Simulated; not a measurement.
# Be3Hg: what a guessed cell relaxes into, part 2 of 2

Aim: relax a trial structure of Be3Hg and see where it ends.

DFT PBE, scalar-relativistic, plane waves, PAW. Earlier steps stand in the parts before.

### Step 4. Full relaxation

The end of the coarse run is made exact in the group found at a tolerance of 0.06 Å and reduced to its primitive cell.

input.yaml reads:

```yaml
crystal:
  lattice:
    - [0.0, 2.863942194, 2.863942194]
    - [2.863942194, 0.0, 2.863942194]
    - [2.863942194, 2.863942194, 0.0]
  atoms:
    - { symbol: Be, position: [0.25, 0.25, 0.25] }
    - { symbol: Be, position: [0.75, 0.75, 0.75] }
    - { symbol: Be, position: [0.5, 0.5, 0.5] }
    - { symbol: Hg, position: [0.0, 0.0, 0.0] }
basis:
  ecutwfc: 420
kpoints:
  mp_grid: { grid: [14, 14, 14] }
hamiltonian:
  xc: pbe
scf:
  occupations: { method: gaussian, width: 0.1 }
output:
  forces: true
  stress: true
  eigenvalues: true
relax:
  adjacent_minimum: "off"
  f_tol: 0.01
  max_steps: 80
  cell: { stress_tol: 0.05 }
```

The run is started by

```console
$ dft run input.yaml --threads 1 --pin off --max-ram 2048MiB --backend cpu --events-out ev --progress --plain --runs-dir out
```

Output:

```text
Warning: RAYON_NUM_THREADS=1 ignored (pool sized by the plan → 1); use --threads N
Engine: dft, aarch64-unknown-linux-gnu
Pseudopotentials: kind: paw
Pseudopotential: Be, paw, valence charge 2, recommended cutoff 420 eV (normal), Be.paw
Pseudopotential: Hg, paw, valence charge 20, recommended cutoff 420 eV (normal), Hg.paw
Functional definition: PBE
  parameter kappa = 0.804
  parameter beta = 0.06672455060314922
  exchange = pbe_x(kappa = kappa, mu = beta*pi^2/3)
  correlation = pbe_c(beta = beta)
Crystal: 4 atoms, lattice volume = 46.981 Å³
Basis set: ecut = 420 eV, 941 PW (Γ), exchange–correlation on 60×60×60 points (8 copies of the dense FFT grid, shifted against one another)
Bands: 17, of which v1, the nominal top of the filled ones, is band 13 counted from 1 (12 counted from 0)
Symmetry: 48 space group operations
Space group: Fm-3m (ITA 225), of the structure as read, at distance tolerance 3.6e-5 Å
k-points: 104 of 2744
Non-local potential: Be, projectors of the file, l = 0: 2, l = 1: 2, l = 2: 1
Non-local potential: Hg, projectors of the file, l = 0: 3, l = 1: 2, l = 2: 2, l = 3: 1
PAW form: soft (Blöchl's): semilocal exchange-correlation on the pseudo side does not see the compensation charge
PAW one-centre angular grid: Be, 110 points (default); XC on 64 Gauss nodes
PAW one-centre angular grid: Hg, 590 points (default); XC on 64 Gauss nodes
Initial density: superposition of atomic densities (neutral atoms: chi_scale 0, normalization atom), corrected by the library's trained network
Initial wavefunctions: pseudopotential atomic-orbital guess
Functional: x = pbe(κ = 0.804, μ = 0.2195149727645171), c = pbe(β = 0.06672455060314922)
SCF iter   1: F=—  HF=-14089.631121 eV  |F-HF|=—  |Δ(HF+E_count)|=         —  Δρ=1.47e-3  dr2=5.49e-4  ethr=1.77e-3  ⟨swp⟩=5.0  Hψ=8129  notcnv=0
preconditioner: auto → Kerker (q_TF=auto, 2.472 Å⁻¹)  [metal: Δε(μ)=0.032 eV  Ē_g=10.117 eV  σ=0.100 eV  W_gap=0.18  n_scr=14 (ndim 8)  ℏωp=23.0 eV  f_vac=0.000  D(μ)=0.86/eV (n_scr^D=0)]
SCF iter   2: F=—  HF=-14089.631512 eV  |F-HF|=—  |Δ(HF+E_count)|=   3.92e-4  Δρ=7.98e-4  dr2=1.53e-4  ethr=2.11e-6  ⟨swp⟩=2.0  Hψ=3282  notcnv=0
SCF iter   3: F=—  HF=-14089.631526 eV  |F-HF|=—  |Δ(HF+E_count)|=   1.42e-5  Δρ=9.86e-5  dr2=2.78e-6  ethr=5.88e-7  ⟨swp⟩=2.5  Hψ=2758  notcnv=0
SCF iter   4: F=—  HF=-14089.631534 eV  |F-HF|=—  |Δ(HF+E_count)|=   7.36e-6  Δρ=2.70e-5  dr2=2.63e-7  ethr=1.07e-8  ⟨swp⟩=2.5  Hψ=2732  notcnv=0
iter 5 did not close the SCF: its close was put off for the readings that it lacked (scf_convergence_deferred on its scf_iter line)
SCF iter   5: F=-14089.631534 eV  HF=-14089.631534 eV  |F-HF|=5.84e-9  |Δ(HF+E_count)|=   4.29e-8  Δρ=7.21e-6  dr2=1.56e-8  ethr=1.01e-9  ⟨swp⟩=2.0  Hψ=2883  notcnv=0
SCF iter   6: F=-14089.631534 eV  HF=-14089.631534 eV  |F-HF|=1.56e-10  |Δ(HF+E_count)|=  4.87e-10  Δρ=1.37e-6  dr2=6.39e-10  ethr=5.99e-11  ⟨swp⟩=2.1  Hψ=5287  notcnv=0
SCF 1 converged in 6 iterations: F = -14089.631534 eV  dr2 = 6.39e-10
relax step   1: F+E_penalty+E_count = -14089.63153371 eV  Δ(F+E_penalty+E_count) = +0.000e0 eV  max|allowed force component| = 8.095e-18 eV/Å  Δτ_max = 0.0000 Å  P = -0.317 GPa  Ω = 46.981 Å³  (6 SCF iters, dr2 threshold 1.00e-7 eV, accepted)
Crystal: 4 atoms, lattice volume = 46.803 Å³
Initial density: handed on by an earlier stage of this run
Initial wavefunctions: those handed on with the density
iter 1 solved again at ethr=7.02e-7 eV; its pass at ethr=3.10e-3 eV (dr2=1.83e-4 eV) is discarded
SCF iter   1: F=—  HF=-14089.631787 eV  |F-HF|=—  |Δ(HF+E_count)|=         —  Δρ=4.95e-4  dr2=2.23e-4  ethr=7.02e-7  ⟨swp⟩=2.3  Hψ=10083  notcnv=0
preconditioner: auto → Kerker (q_TF=auto, 2.474 Å⁻¹)  [metal: Δε(μ)=0.030 eV  Ē_g=10.142 eV  σ=0.100 eV  W_gap=0.17  n_scr=14 (ndim 8)  ℏωp=23.0 eV  f_vac=0.000  D(μ)=0.85/eV (n_scr^D=0)]
SCF iter   2: F=—  HF=-14089.631735 eV  |F-HF|=—  |Δ(HF+E_count)|=   5.25e-5  Δρ=2.19e-4  dr2=4.49e-5  ethr=7.02e-7  ⟨swp⟩=2.6  Hψ=2660  notcnv=0
SCF iter   3: F=—  HF=-14089.631720 eV  |F-HF|=—  |Δ(HF+E_count)|=   1.51e-5  Δρ=7.46e-5  dr2=3.05e-6  ethr=1.73e-7  ⟨swp⟩=2.2  Hψ=2548  notcnv=0
SCF iter   4: F=-14089.631719 eV  HF=-14089.631719 eV  |F-HF|=1.93e-8  |Δ(HF+E_count)|=   9.49e-7  Δρ=1.08e-5  dr2=4.31e-8  ethr=9.67e-10  ⟨swp⟩=2.8  Hψ=6684  notcnv=0
SCF 2 converged in 4 iterations: F = -14089.631719 eV  dr2 = 4.31e-8
relax step   2: F+E_penalty+E_count = -14089.63171870 eV  Δ(F+E_penalty+E_count) = -1.850e-4 eV  max|allowed force component| = 2.660e-17 eV/Å  Δτ_max = 0.0000 Å  P = +0.085 GPa  Ω = 46.803 Å³  energy of the carried Pulay correction = +5.545e-5 eV  (4 SCF iters, dr2 threshold 2.51e-7 eV, accepted)
Crystal: 4 atoms, lattice volume = 46.841 Å³
iter 1 solved again at ethr=3.14e-8 eV; its pass at ethr=3.10e-3 eV (dr2=8.17e-6 eV) is discarded
SCF iter   1: F=—  HF=-14089.631714 eV  |F-HF|=—  |Δ(HF+E_count)|=         —  Δρ=1.08e-4  dr2=1.01e-5  ethr=3.14e-8  ⟨swp⟩=2.3  Hψ=10075  notcnv=0
preconditioner: auto → Kerker (q_TF=auto, 2.473 Å⁻¹)  [metal: Δε(μ)=0.030 eV  Ē_g=10.149 eV  σ=0.100 eV  W_gap=0.16  n_scr=14 (ndim 8)  ℏωp=23.0 eV  f_vac=0.000  D(μ)=0.86/eV (n_scr^D=0)]
SCF iter   2: F=—  HF=-14089.631718 eV  |F-HF|=—  |Δ(HF+E_count)|=   3.60e-6  Δρ=4.54e-5  dr2=1.87e-6  ethr=3.14e-8  ⟨swp⟩=2.6  Hψ=2655  notcnv=0
SCF iter   3: F=—  HF=-14089.631717 eV  |F-HF|=—  |Δ(HF+E_count)|=   6.19e-7  Δρ=1.54e-5  dr2=1.21e-7  ethr=7.20e-9  ⟨swp⟩=2.2  Hψ=2555  notcnv=0
SCF iter   4: F=-14089.631717 eV  HF=-14089.631717 eV  |F-HF|=8.37e-10  |Δ(HF+E_count)|=   3.38e-8  Δρ=2.23e-6  dr2=1.75e-9  ethr=6.88e-11  ⟨swp⟩=4.1  Hψ=5857  notcnv=0
SCF 3 converged in 4 iterations: F = -14089.631717 eV  dr2 = 1.75e-9
relax step   3: F+E_penalty+E_count = -14089.63171688 eV  Δ(F+E_penalty+E_count) = +1.818e-6 eV  max|allowed force component| = 5.551e-17 eV/Å  Δτ_max = 0.0000 Å  P = -0.000 GPa  Ω = 46.841 Å³  energy of the carried Pulay correction = +4.379e-5 eV  (4 SCF iters, dr2 threshold 1.79e-8 eV, accepted)
Initial wavefunctions: pseudopotential atomic-orbital guess (no wavefunctions were taken with the density)
iter 1 solved again at ethr=6.57e-9 eV; its pass at ethr=3.10e-3 eV (dr2=1.71e-6 eV) is discarded
SCF iter   1: F=—  HF=-14089.631664 eV  |F-HF|=—  |Δ(HF+E_count)|=         —  Δρ=6.51e-6  dr2=4.31e-9  ethr=6.57e-9  ⟨swp⟩=3.1  Hψ=12983  notcnv=0
preconditioner: auto → Kerker (q_TF=auto, 2.473 Å⁻¹)  [metal: Δε(μ)=0.030 eV  Ē_g=10.147 eV  σ=0.100 eV  W_gap=0.17  n_scr=14 (ndim 8)  ℏωp=23.0 eV  f_vac=0.000  D(μ)=0.86/eV (n_scr^D=0)]
SCF iter   2: F=—  HF=-14089.631671 eV  |F-HF|=—  |Δ(HF+E_count)|=   6.31e-6  Δρ=3.48e-6  dr2=1.34e-9  ethr=1.66e-11  ⟨swp⟩=2.1  Hψ=2730  notcnv=0
SCF iter   3: F=—  HF=-14089.631671 eV  |F-HF|=—  |Δ(HF+E_count)|=  5.73e-10  Δρ=3.19e-7  dr2=5.06e-11  ethr=5.15e-12  ⟨swp⟩=2.1  Hψ=2707  notcnv=0
SCF iter   4: F=-14089.631671 eV  HF=-14089.631671 eV  |F-HF|=1.46e-11  |Δ(HF+E_count)|=  1.09e-11  Δρ=1.19e-7  dr2=8.90e-12  ethr=1.00e-12  ⟨swp⟩=3.7  Hψ=5083  notcnv=0
SCF 4 converged in 4 iterations: F = -14089.631671 eV  dr2 = 8.90e-12
relax step   4: F+E_penalty+E_count = -14089.63167053 eV  Δ(F+E_penalty+E_count) = +4.635e-5 eV  max|allowed force component| = 5.898e-17 eV/Å  Δτ_max = 0.0000 Å  P = -0.000 GPa  Ω = 46.841 Å³  stress off target by 4.07e-4 GPa  SCF on the basis re-selected at this cell (its energy is not comparable with the rows above)  (4 SCF iters)
basis re-selected at this cell: Δ(F+E_penalty+E_count) = +4.635e-5 eV, ΔP = -0.000 GPa vs the last step (what re-selecting the basis moved, of the pressure what is left beyond the Pulay correction that the steps carried, after the strain that the cell walked since its last selection, with what the two solves' SCF thresholds leave and, on support functions, any second-order correction that the steps lacked; it is no measure of the basis error at this ecutwfc). This SCF's stress stands 4.07e-4 GPa from its target on what of the cell is left free (relax.cell.stress_tol is 5.00e-2 GPa) and its largest allowed force component is 5.90e-17 eV/Å (relax.f_tol is 1.00e-2 eV/Å): within both
SCF converged after 4 iterations
Free energy (F): -14089.631671 eV
Harris-Foulkes:  -14089.631671 eV  (|F-HF|=1.46e-11)
Internal energy: -14089.627387 eV  (E = F + TS)
E sigma→0 (E₀):  -14089.629529 eV
Entropy (-TS):   -0.004283 eV (-1.071 meV/atom)
Fermi energy:    13.303774 eV
--- Per-component energies (eV) ---
  E_band       = -419.092622
  E_kinetic    = 661.166641
  E_local      = -3117.632644  (includes V_loc(G=0)·N_el)
  E_nonlocal   = 79.441131
  E_hartree    = 1361.172111
  E_xc         = -279.734645
  E_vxc        = -325.066159  (∫ρ·V_xc dr)
  E_paw        = -10119.039606  (= ΣΔE_a)
  E_vpaw       = -439.346598  (= ΣTr[D̂ρ^β])
  E_aug_tail   = 0.000898  (compensation charges beyond the density's cutoff)
  E_ewald      = -2675.001273
  E_smearing   = -0.004283  (= −TS)
  E_closure    = 0.000000  (closes the sum)
  Σ components = -14089.631671   (vs F -14089.631671, Δ=0.00e0)
--- Forces (eV/Å), atoms counted from 1 ---
  atom   1  Be    -0.00000000     0.00000000     0.00000000
  atom   2  Be    -0.00000000    -0.00000000    -0.00000000
  atom   3  Be     0.00000000    -0.00000000     0.00000000
  atom   4  Hg    -0.00000000     0.00000000     0.00000000
  max |Σ_I F_I| component: 1.85e-17 eV/Å
--- Stress (GPa, compression-positive) ---
       -0.000407       0.000000       0.000000
        0.000000      -0.000407      -0.000000
        0.000000      -0.000000      -0.000407
  P = ⅓ Tr σ = -0.0004 GPa (-0.004 kbar)
--- Band table (eV; the first three rows and the last of 104) ---
  k-point 0: bands = ["-103.9654", "-52.3693", "-52.3693", "-52.3693", "1.2308", "3.5389", "3.5389", "3.5389", "4.1969", "4.1969", "13.5955", "13.5955", "13.5955", "15.2510", "15.2510", "15.2510", "16.5117"]
  k-point 1: bands = ["-103.9654", "-52.3693", "-52.3693", "-52.3693", "1.2968", "3.5353", "3.5535", "3.5535", "4.1881", "4.1881", "12.8756", "13.5059", "13.5059", "15.2192", "15.2693", "15.2693", "16.4905"]
  k-point 2: bands = ["-103.9654", "-52.3695", "-52.3693", "-52.3693", "1.4915", "3.5297", "3.5912", "3.5912", "4.1684", "4.1684", "11.5028", "13.3090", "13.3090", "15.1150", "15.1150", "15.1862", "16.4194"]
  k-point 103: bands = ["-103.9654", "-52.3702", "-52.3700", "-52.3698", "3.4509", "3.5656", "3.7342", "4.0422", "4.2031", "5.8044", "7.2544", "7.7980", "8.3673", "15.2839", "15.8975", "16.9683", "17.3465"]
--- Relaxed structure (3 steps of the walk, 3 accepted, 1 SCFs on fresh bases) ---
  F+E_penalty+E_count = -14089.63167053 eV   max|allowed force component| = 5.898e-17 eV/Å   (the final SCF, on the basis selected at the relaxed cell)
  cell:  # Å, volume = 46.8407 Å³
    - [6.369215041119488e-36, 2.8610876134372685, 2.8610876134372685]
    - [2.8610876134372685, 1.751534136307859e-35, 2.8610876134372685]
    - [2.8610876134372685, 2.8610876134372685, -3.6622986486437056e-35]
  atoms:
    - { symbol: Be, position: [0.25, 0.25, 0.25] }
    - { symbol: Be, position: [0.75, 0.75, 0.75] }
    - { symbol: Be, position: [0.5, 0.5, 0.5] }
    - { symbol: Hg, position: [1.0771204279823188e-34, -7.962657365685773e-35, -6.196096680020228e-35] }
```

It took 14 s on 1 thread of Arm Neoverse V2, shared host; peak memory 0.37 GiB.

The steps of the relaxation:

```csv
step,energy from step 1 (eV/cell),largest force component (eV/Å),pressure (GPa),volume (Å³)
1,0.0000,0.0000,-0.32,46.98
2,-0.0002,0.0000,0.08,46.80
3,-0.0002,0.0000,0.00,46.84
4,-0.0001,0.0000,0.00,46.84
```

Step 1 is the start. Step 4 repeats the geometry before it on a plane-wave basis chosen anew for that cell, so its energy need not be comparable with the rows above.

Lengths and angles in the start's conventional setting:

|  | before | after | change |
| --- | --- | --- | --- |
| a (Å) | 5.728 | 5.722 | -0.1 % |
| b (Å) | 5.728 | 5.722 | -0.1 % |
| c (Å) | 5.728 | 5.722 | -0.1 % |
| volume (Å³/atom) | 11.75 | 11.71 | -0.3 % |
| shortest distance (Å) | 2.480 | 2.478 | -0.1 % |
| space group (0.01 Å) | Fm-3m | Fm-3m | same |

The run keeps the 48 symmetry operations of the start, so it could not have lowered the symmetry.

### Step 5. Summary of results

The summary covers parts 1 to 2. Changes of volume or cell count from the first structure of part 1.

```
                              quantity                                                                      value
symmetry at the end (tolerance 0.05 Å)                                                space group Fm-3m (No. 225)
                     conventional cell  a = 5.722 Å, b = 5.722 Å, c = 5.722 Å, α = 90.00°, β = 90.00°, γ = 90.00°
                                volume                                                              11.71 Å³/atom
              energy over the elements                                                              +0.53 eV/atom
                       gap on the mesh                                                               none (metal)
```

**Reading.** The space group Fm-3m (No. 225) is kept, and the volume per atom shrinks by 6.6 % from the first guess. The formation energy is positive, so the separate elements lie lower. No finished test with a distortion of lower symmetry is shown, so the end may be a saddle point. Spin-orbit coupling is left out for Hg.
